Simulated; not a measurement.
# SiAsH3 (triplet): B3LYP, BHLYP, wB97M-V, B2PLYP, RPA-PBE over vertical spin and charge gaps and displaced geometries, cc-pVDZ, part 2 of 3

Gaussian basis; cc-pVDZ, all electrons in the functionals, frozen cores in the correlation of double hybrids and RPA.

### 12 wB97M-V, charge 0, triplet

Contents of in.yaml:

```yaml
crystal:
  periodic: [false, false, false]
  atoms:
    - {symbol: Si, position_ang: [-1.650542, -0.011519, 0.004128]}
    - {symbol: As, position_ang: [0.706158, 0.004928, -0.001766]}
    - {symbol: H, position_ang: [-2.175948, 1.381149, 0.007507]}
    - {symbol: H, position_ang: [-2.158302, -0.715039, 1.213602]}
    - {symbol: H, position_ang: [-2.164376, -0.711463, -1.204855]}
basis:
  gaussian: {orbitals: cc-pVDZ}
magnetization: {spin_polarized: true, initial_magnetization: 2}
hamiltonian: {xc: {name: wB97M-V}}
output: {forces: true, orbitals: {seedname: orbitals}}
```

Run with:

```
$ dft run in.yaml --threads 1 --pin off --events-out ev --progress --plain --max-ram 2393MiB
```

The log of the run:

```text
Functional definition: wB97M-V
  name "wB97M-V"
  cite "Mardirossian & Head-Gordon, J. Chem. Phys. 144, 214110 (2016) doi:10.1063/1.4952647"
  cite "Becke, J. Chem. Phys. 107, 8554 (1997) doi:10.1063/1.475007"
  cite "Vydrov & Van Voorhis, J. Chem. Phys. 133, 244103 (2010) doi:10.1063/1.3521275"
  # Of w^i u^j: cxij and so on, Table III.
  parameter omega = 0.3/bohr
  parameter cx = 0.15
  parameter cx01 = 1.007
  parameter cx10 = 0.259
  parameter css00 = 0.443
  parameter css04 = -1.437
  parameter css10 = -4.535
  parameter css20 = -3.390
  parameter css43 = 4.278
  parameter cos00 = 1.000
  parameter cos10 = 1.358
  parameter cos20 = 2.924
  parameter cos21 = -8.812
  parameter cos60 = -1.390
  parameter cos61 = 9.142
  parameter b = 6.0
  parameter c = 0.01
  gx(w, u) = 1 - cx + cx01*u + cx10*w
  gss(w, u) = css00 + css04*u^4 + css10*w + css20*w^2 + css43*w^4*u^3
  gos(w, u) = cos00 + cos10*w + (cos20 + cos21*u)*w^2 + (cos60 + cos61*u)*w^6
  exchange = spin_sum(e_x_unif_sr(omega)*gx(b97_w, b97_u_x)) + cx*exact_x_sr(omega) + exact_x_lr(omega)
  correlation = spin_sum(e_c_pw_mod_same_spin*gss(b97_w, b97_u_same))
      + integral(e_c_pw_mod_opposite_spin*gos(b97_w_opposite, b97_u_opposite)) + vv10(b, c)
640 factors; integrals over basis functions are off by at most 1.0e-3 eV
202 factors; integrals over basis functions are off by at most 7.7e-6 eV
mean field evaluation 1: about -68761.1858 eV, gradient 4.7e0 eV
mean field evaluation 2: about -68761.4332 eV, gradient 1.5e0 eV
mean field evaluation 4: about -68761.4660 eV, gradient 1.5e-1 eV
mean field evaluation 8: about -68761.4931 eV, gradient 2.2e-2 eV
mean field evaluation 16: about -68761.4931 eV, gradient 6.7e-5 eV
mean field -68761.49306248 eV, -2526.9382618323 hartree, gradient 6.7e-5 eV, S^2 2.004144; 0 other end points of the search recorded, 0 dependent functions left out
the calculation of the forces begins
reference -68761.49309749 eV, -2526.9382631186 hartree; 26, 24 occupied and 34, 36 virtual orbitals, 640 factors
Total energy: -68761.49309749 eV, -2526.9382631186 hartree
Atom 0 at    -1.650542    -0.011519     0.004128 Å, force    -0.007320    -0.000050     0.000018 eV/Å
Atom 1 at     0.706158     0.004928    -0.001766 Å, force     0.088375     0.000639    -0.000221 eV/Å
Atom 2 at    -2.175948     1.381149     0.007507 Å, force    -0.027544     0.079029     0.000186 eV/Å
Atom 3 at    -2.158302    -0.715039     1.213602 Å, force    -0.026583    -0.039910     0.068612 eV/Å
Atom 4 at    -2.164376    -0.711463    -1.204855 Å, force    -0.026928    -0.039708    -0.068595 eV/Å
Dipole moment:    -0.064098    -0.000448     0.000160 e Å
```

Wall time 13 s (1 thread of Arm Neoverse V2, shared host); peak memory 0.27 GiB.

From the report: ⟨S²⟩ of the determinant 2.004 (pure triplet: 2.00).

### 13 wB97M-V, charge 0, quintet

Edit in.yaml of step 12 so:

```diff
@@ -10,3 +10,3 @@
   gaussian: {orbitals: cc-pVDZ}
-magnetization: {spin_polarized: true, initial_magnetization: 2}
+magnetization: {spin_polarized: true, initial_magnetization: 4}
 hamiltonian: {xc: {name: wB97M-V}}
```

Same command.

The log of the run:

```text
Functional definition: wB97M-V
  name "wB97M-V"
  cite "Mardirossian & Head-Gordon, J. Chem. Phys. 144, 214110 (2016) doi:10.1063/1.4952647"
  cite "Becke, J. Chem. Phys. 107, 8554 (1997) doi:10.1063/1.475007"
  cite "Vydrov & Van Voorhis, J. Chem. Phys. 133, 244103 (2010) doi:10.1063/1.3521275"
  # Of w^i u^j: cxij and so on, Table III.
  parameter omega = 0.3/bohr
  parameter cx = 0.15
  parameter cx01 = 1.007
  parameter cx10 = 0.259
  parameter css00 = 0.443
  parameter css04 = -1.437
  parameter css10 = -4.535
  parameter css20 = -3.390
  parameter css43 = 4.278
  parameter cos00 = 1.000
  parameter cos10 = 1.358
  parameter cos20 = 2.924
  parameter cos21 = -8.812
  parameter cos60 = -1.390
  parameter cos61 = 9.142
  parameter b = 6.0
  parameter c = 0.01
  gx(w, u) = 1 - cx + cx01*u + cx10*w
  gss(w, u) = css00 + css04*u^4 + css10*w + css20*w^2 + css43*w^4*u^3
  gos(w, u) = cos00 + cos10*w + (cos20 + cos21*u)*w^2 + (cos60 + cos61*u)*w^6
  exchange = spin_sum(e_x_unif_sr(omega)*gx(b97_w, b97_u_x)) + cx*exact_x_sr(omega) + exact_x_lr(omega)
  correlation = spin_sum(e_c_pw_mod_same_spin*gss(b97_w, b97_u_same))
      + integral(e_c_pw_mod_opposite_spin*gos(b97_w_opposite, b97_u_opposite)) + vv10(b, c)
640 factors; integrals over basis functions are off by at most 1.0e-3 eV
202 factors; integrals over basis functions are off by at most 7.7e-6 eV
mean field evaluation 1: about -68755.1443 eV, gradient 6.4e0 eV
mean field evaluation 2: about -68755.5822 eV, gradient 2.4e0 eV
mean field evaluation 4: about -68755.6598 eV, gradient 3.0e-1 eV
mean field evaluation 8: about -68755.6924 eV, gradient 4.6e-2 eV
mean field evaluation 16: about -68755.6925 eV, gradient 1.3e-4 eV
mean field -68755.69252862 eV, -2526.7250961447 hartree, gradient 1.8e-5 eV, S^2 6.001554; 0 other end points of the search recorded, 0 dependent functions left out
the calculation of the forces begins
reference -68755.69256335 eV, -2526.7250974208 hartree; 27, 23 occupied and 33, 37 virtual orbitals, 640 factors
Total energy: -68755.69256335 eV, -2526.7250974208 hartree
Atom 0 at    -1.650542    -0.011519     0.004128 Å, force    -6.326331    -0.044148     0.015823 eV/Å
Atom 1 at     0.706158     0.004928    -0.001766 Å, force     6.256576     0.043607    -0.015648 eV/Å
Atom 2 at    -2.175948     1.381149     0.007507 Å, force     0.021302     0.268997     0.000344 eV/Å
Atom 3 at    -2.158302    -0.715039     1.213602 Å, force     0.024811    -0.134572     0.232552 eV/Å
Atom 4 at    -2.164376    -0.711463    -1.204855 Å, force     0.023642    -0.133884    -0.233071 eV/Å
Dipole moment:     0.353826     0.002466    -0.000885 e Å
```

Run time: 16 s. Hardware: 1 thread of Arm Neoverse V2, shared host; peak memory 0.27 GiB.

From the report: ⟨S²⟩ of the determinant 6.002 (pure quintet: 6.00).

From charge 0, triplet: +5.801 eV.

### 14 wB97M-V, charge 1, quartet

Edit in.yaml of step 13 so:

```diff
@@ -10,4 +10,5 @@
   gaussian: {orbitals: cc-pVDZ}
-magnetization: {spin_polarized: true, initial_magnetization: 4}
+total_charge: 1
+magnetization: {spin_polarized: true, initial_magnetization: 3}
 hamiltonian: {xc: {name: wB97M-V}}
-output: {forces: true, orbitals: {seedname: orbitals}}
+output: {orbitals: {seedname: orbitals}}
```

The command is unchanged.

The log of the run (excerpt; [...] marks lines left out):

```text
Functional definition: wB97M-V
  name "wB97M-V"
  cite "Mardirossian & Head-Gordon, J. Chem. Phys. 144, 214110 (2016) doi:10.1063/1.4952647"
  cite "Becke, J. Chem. Phys. 107, 8554 (1997) doi:10.1063/1.475007"
  cite "Vydrov & Van Voorhis, J. Chem. Phys. 133, 244103 (2010) doi:10.1063/1.3521275"
  # Of w^i u^j: cxij and so on, Table III.
[...]
  gx(w, u) = 1 - cx + cx01*u + cx10*w
[...]
640 factors; integrals over basis functions are off by at most 1.0e-3 eV
202 factors; integrals over basis functions are off by at most 7.7e-6 eV
[...]
mean field -68751.67581425 eV, -2526.5774846141 hartree, gradient 6.0e-5 eV, S^2 3.752139; 0 other end points of the search recorded, 0 dependent functions left out
reference -68751.67584940 eV, -2526.5774859059 hartree; 26, 23 occupied and 34, 37 virtual orbitals, 640 factors
Total energy: -68751.67584940 eV, -2526.5774859059 hartree
```

It took 13 s on 1 thread of Arm Neoverse V2, shared host; peak memory 0.26 GiB.

From the report: ⟨S²⟩ of the determinant 3.752 (pure quartet: 3.75).

From charge 0, triplet: +9.817 eV.

### 15 wB97M-V, displaced geometry v1

Contents of in.yaml:

```yaml
crystal:
  periodic: [false, false, false]
  atoms:
    - {symbol: Si, position_ang: [-1.648940, -0.000303, 0.013465]}
    - {symbol: As, position_ang: [0.706927, 0.000001, -0.003582]}
    - {symbol: H, position_ang: [-2.127215, 1.435532, -0.036922]}
    - {symbol: H, position_ang: [-2.212346, -0.723471, 1.198975]}
    - {symbol: H, position_ang: [-2.260805, -0.703715, -1.270971]}
basis:
  gaussian: {orbitals: cc-pVDZ}
magnetization: {spin_polarized: true, initial_magnetization: 2}
hamiltonian: {xc: {name: wB97M-V}}
output: {orbitals: {seedname: orbitals}}
```

Launched as before.

The log of the run (excerpt; [...] marks lines left out):

```text
Functional definition: wB97M-V
  name "wB97M-V"
  cite "Mardirossian & Head-Gordon, J. Chem. Phys. 144, 214110 (2016) doi:10.1063/1.4952647"
  cite "Becke, J. Chem. Phys. 107, 8554 (1997) doi:10.1063/1.475007"
  cite "Vydrov & Van Voorhis, J. Chem. Phys. 133, 244103 (2010) doi:10.1063/1.3521275"
  # Of w^i u^j: cxij and so on, Table III.
[...]
  gx(w, u) = 1 - cx + cx01*u + cx10*w
[...]
640 factors; integrals over basis functions are off by at most 1.0e-3 eV
202 factors; integrals over basis functions are off by at most 7.4e-6 eV
[...]
mean field -68761.41075636 eV, -2526.9352371379 hartree, gradient 4.4e-5 eV, S^2 2.004234; 0 other end points of the search recorded, 0 dependent functions left out
reference -68761.41079159 eV, -2526.9352384326 hartree; 26, 24 occupied and 34, 36 virtual orbitals, 640 factors
Total energy: -68761.41079159 eV, -2526.9352384326 hartree
```

Wall time 12 s (1 thread of Arm Neoverse V2, shared host); peak memory 0.27 GiB.

From the report: ⟨S²⟩ of the determinant 2.004 (pure triplet: 2.00).

From charge 0, triplet: +0.082 eV.

### 16 wB97M-V, displaced geometry v2

Contents of in.yaml:

```yaml
crystal:
  periodic: [false, false, false]
  atoms:
    - {symbol: Si, position_ang: [-1.532125, -0.015517, -0.003530]}
    - {symbol: As, position_ang: [0.659701, 0.009304, 0.002170]}
    - {symbol: H, position_ang: [-2.145785, 1.353101, 0.003263]}
    - {symbol: H, position_ang: [-2.045030, -0.798358, 1.227572]}
    - {symbol: H, position_ang: [-2.154163, -0.813914, -1.293768]}
basis:
  gaussian: {orbitals: cc-pVDZ}
magnetization: {spin_polarized: true, initial_magnetization: 2}
hamiltonian: {xc: {name: wB97M-V}}
output: {orbitals: {seedname: orbitals}}
```

Launched as before.

The log of the run (excerpt; [...] marks lines left out):

```text
Functional definition: wB97M-V
  name "wB97M-V"
  cite "Mardirossian & Head-Gordon, J. Chem. Phys. 144, 214110 (2016) doi:10.1063/1.4952647"
  cite "Becke, J. Chem. Phys. 107, 8554 (1997) doi:10.1063/1.475007"
  cite "Vydrov & Van Voorhis, J. Chem. Phys. 133, 244103 (2010) doi:10.1063/1.3521275"
  # Of w^i u^j: cxij and so on, Table III.
[...]
  gx(w, u) = 1 - cx + cx01*u + cx10*w
[...]
640 factors; integrals over basis functions are off by at most 1.1e-3 eV
201 factors; integrals over basis functions are off by at most 7.1e-6 eV
[...]
mean field -68761.12743354 eV, -2526.9248252165 hartree, gradient 5.8e-5 eV, S^2 2.004338; 0 other end points of the search recorded, 0 dependent functions left out
reference -68761.12746843 eV, -2526.9248264986 hartree; 26, 24 occupied and 34, 36 virtual orbitals, 640 factors
Total energy: -68761.12746843 eV, -2526.9248264986 hartree
```

It took 12 s on 1 thread of Arm Neoverse V2, shared host; peak memory 0.26 GiB.

From the report: ⟨S²⟩ of the determinant 2.004 (pure triplet: 2.00).

From charge 0, triplet: +0.366 eV.

### 17 B2PLYP, charge 0, triplet

Contents of in.yaml:

```yaml
crystal:
  periodic: [false, false, false]
  atoms:
    - {symbol: Si, position_ang: [-1.650542, -0.011519, 0.004128]}
    - {symbol: As, position_ang: [0.706158, 0.004928, -0.001766]}
    - {symbol: H, position_ang: [-2.175948, 1.381149, 0.007507]}
    - {symbol: H, position_ang: [-2.158302, -0.715039, 1.213602]}
    - {symbol: H, position_ang: [-2.164376, -0.711463, -1.204855]}
basis:
  gaussian: {orbitals: cc-pVDZ}
magnetization: {spin_polarized: true, initial_magnetization: 2}
hamiltonian: {xc: {name: B2PLYP}}
correlation: {electrons: outside_noble_gas}
```

Same command.

The log of the run (excerpt; [...] marks lines left out):

```text
Functional definition: B2PLYP
  name "B2PLYP"
  cite "Grimme, J. Chem. Phys. 124, 034108 (2006) doi:10.1063/1.2148954"
  cite "Becke, Phys. Rev. A 38, 3098 (1988) doi:10.1103/PhysRevA.38.3098"
  cite "Lee, Yang & Parr, Phys. Rev. B 37, 785 (1988) doi:10.1103/PhysRevB.37.785"
[...]
640 factors; integrals over basis functions are off by at most 1.0e-3 eV
[...]
mean field -68749.12654797 eV, -2526.4838008062 hartree, gradient 2.9e-6 eV, S^2 2.006957; 0 other end points of the search recorded, 0 dependent functions left out
19 core orbitals not correlated: weight in the atoms' cores, before any rotation towards them, 1.000 or more for the frozen orbitals, at most 0.000 for the correlated occupied ones
reference -68749.12668695 eV, -2526.4838059136 hartree; 7, 5 occupied and 34, 36 virtual orbitals, 640 factors
second order -5.85909012 eV of doubles, -0.00000000 eV of singles
Total energy: -68750.70864128 eV, -2526.5419416630 hartree
```

It took 2.7 s on 1 thread of Arm Neoverse V2, shared host.

From the report: ⟨S²⟩ of the determinant 2.007 (pure triplet: 2.00).

### 18 B2PLYP, charge 0, quintet

Edit in.yaml of step 17 so:

```diff
@@ -10,3 +10,3 @@
   gaussian: {orbitals: cc-pVDZ}
-magnetization: {spin_polarized: true, initial_magnetization: 2}
+magnetization: {spin_polarized: true, initial_magnetization: 4}
 hamiltonian: {xc: {name: B2PLYP}}
```

Same command.

The log of the run (excerpt; [...] marks lines left out):

```text
Functional definition: B2PLYP
  name "B2PLYP"
  cite "Grimme, J. Chem. Phys. 124, 034108 (2006) doi:10.1063/1.2148954"
  cite "Becke, Phys. Rev. A 38, 3098 (1988) doi:10.1103/PhysRevA.38.3098"
  cite "Lee, Yang & Parr, Phys. Rev. B 37, 785 (1988) doi:10.1103/PhysRevB.37.785"
[...]
640 factors; integrals over basis functions are off by at most 1.0e-3 eV
[...]
mean field -68743.34931572 eV, -2526.2714914368 hartree, gradient 5.0e-6 eV, S^2 6.002681; 0 other end points of the search recorded, 0 dependent functions left out
19 core orbitals not correlated: weight in the atoms' cores, before any rotation towards them, 1.000 or more for the frozen orbitals, at most 0.000 for the correlated occupied ones
reference -68743.34946219 eV, -2526.2714968197 hartree; 8, 4 occupied and 33, 37 virtual orbitals, 640 factors
second order -5.72929484 eV of doubles, -0.00000000 eV of singles
Total energy: -68744.89637180 eV, -2526.3283446992 hartree
```

It took 2.9 s on 1 thread of Arm Neoverse V2, shared host.

From the report: ⟨S²⟩ of the determinant 6.003 (pure quintet: 6.00).

From charge 0, triplet: +5.812 eV.

### 19 B2PLYP, charge 1, doublet

Edit in.yaml of step 18 so:

```diff
@@ -10,3 +10,4 @@
   gaussian: {orbitals: cc-pVDZ}
-magnetization: {spin_polarized: true, initial_magnetization: 4}
+total_charge: 1
+magnetization: {spin_polarized: true, initial_magnetization: 1}
 hamiltonian: {xc: {name: B2PLYP}}
```

Same command.

The log of the run (excerpt; [...] marks lines left out):

```text
Functional definition: B2PLYP
  name "B2PLYP"
  cite "Grimme, J. Chem. Phys. 124, 034108 (2006) doi:10.1063/1.2148954"
  cite "Becke, Phys. Rev. A 38, 3098 (1988) doi:10.1103/PhysRevA.38.3098"
  cite "Lee, Yang & Parr, Phys. Rev. B 37, 785 (1988) doi:10.1103/PhysRevB.37.785"
[...]
640 factors; integrals over basis functions are off by at most 1.0e-3 eV
[...]
mean field -68740.05608701 eV, -2526.1504675141 hartree, gradient 1.5e-9 eV, S^2 0.803058; 10 other end points of the search recorded, 0 dependent functions left out
19 core orbitals not correlated: weight in the atoms' cores, before any rotation towards them, 1.000 or more for the frozen orbitals, at most 0.000 for the correlated occupied ones
reference -68740.05622389 eV, -2526.1504725442 hartree; 6, 5 occupied and 35, 36 virtual orbitals, 640 factors
second order -5.59326940 eV of doubles, -0.00000000 eV of singles
Total energy: -68741.56640662 eV, -2526.2059707362 hartree
```

Run time: 44 s. Hardware: 1 thread of Arm Neoverse V2, shared host.

From the report: ⟨S²⟩ of the determinant 0.803 (pure doublet: 0.75).

From charge 0, triplet: +9.142 eV.

### 20 B2PLYP, charge 1, quartet

Edit in.yaml of step 19 so:

```diff
@@ -11,3 +11,3 @@
 total_charge: 1
-magnetization: {spin_polarized: true, initial_magnetization: 1}
+magnetization: {spin_polarized: true, initial_magnetization: 3}
 hamiltonian: {xc: {name: B2PLYP}}
```

The command is unchanged.

The log of the run (excerpt; [...] marks lines left out):

```text
Functional definition: B2PLYP
  name "B2PLYP"
  cite "Grimme, J. Chem. Phys. 124, 034108 (2006) doi:10.1063/1.2148954"
  cite "Becke, Phys. Rev. A 38, 3098 (1988) doi:10.1103/PhysRevA.38.3098"
  cite "Lee, Yang & Parr, Phys. Rev. B 37, 785 (1988) doi:10.1103/PhysRevB.37.785"
[...]
640 factors; integrals over basis functions are off by at most 1.0e-3 eV
[...]
mean field -68739.57285437 eV, -2526.1327090420 hartree, gradient 2.0e-6 eV, S^2 3.753771; 0 other end points of the search recorded, 0 dependent functions left out
19 core orbitals not correlated: weight in the atoms' cores, before any rotation towards them, 1.000 or more for the frozen orbitals, at most 0.000 for the correlated occupied ones
reference -68739.57299025 eV, -2526.1327140357 hartree; 7, 4 occupied and 34, 37 virtual orbitals, 640 factors
second order -5.21994354 eV of doubles, -0.00000000 eV of singles
Total energy: -68740.98237501 eV, -2526.1845079702 hartree
```

Run time: 2.8 s. Hardware: 1 thread of Arm Neoverse V2, shared host.

From the report: ⟨S²⟩ of the determinant 3.754 (pure quartet: 3.75).

From charge 0, triplet: +9.726 eV.

[end of part 2 of 3]
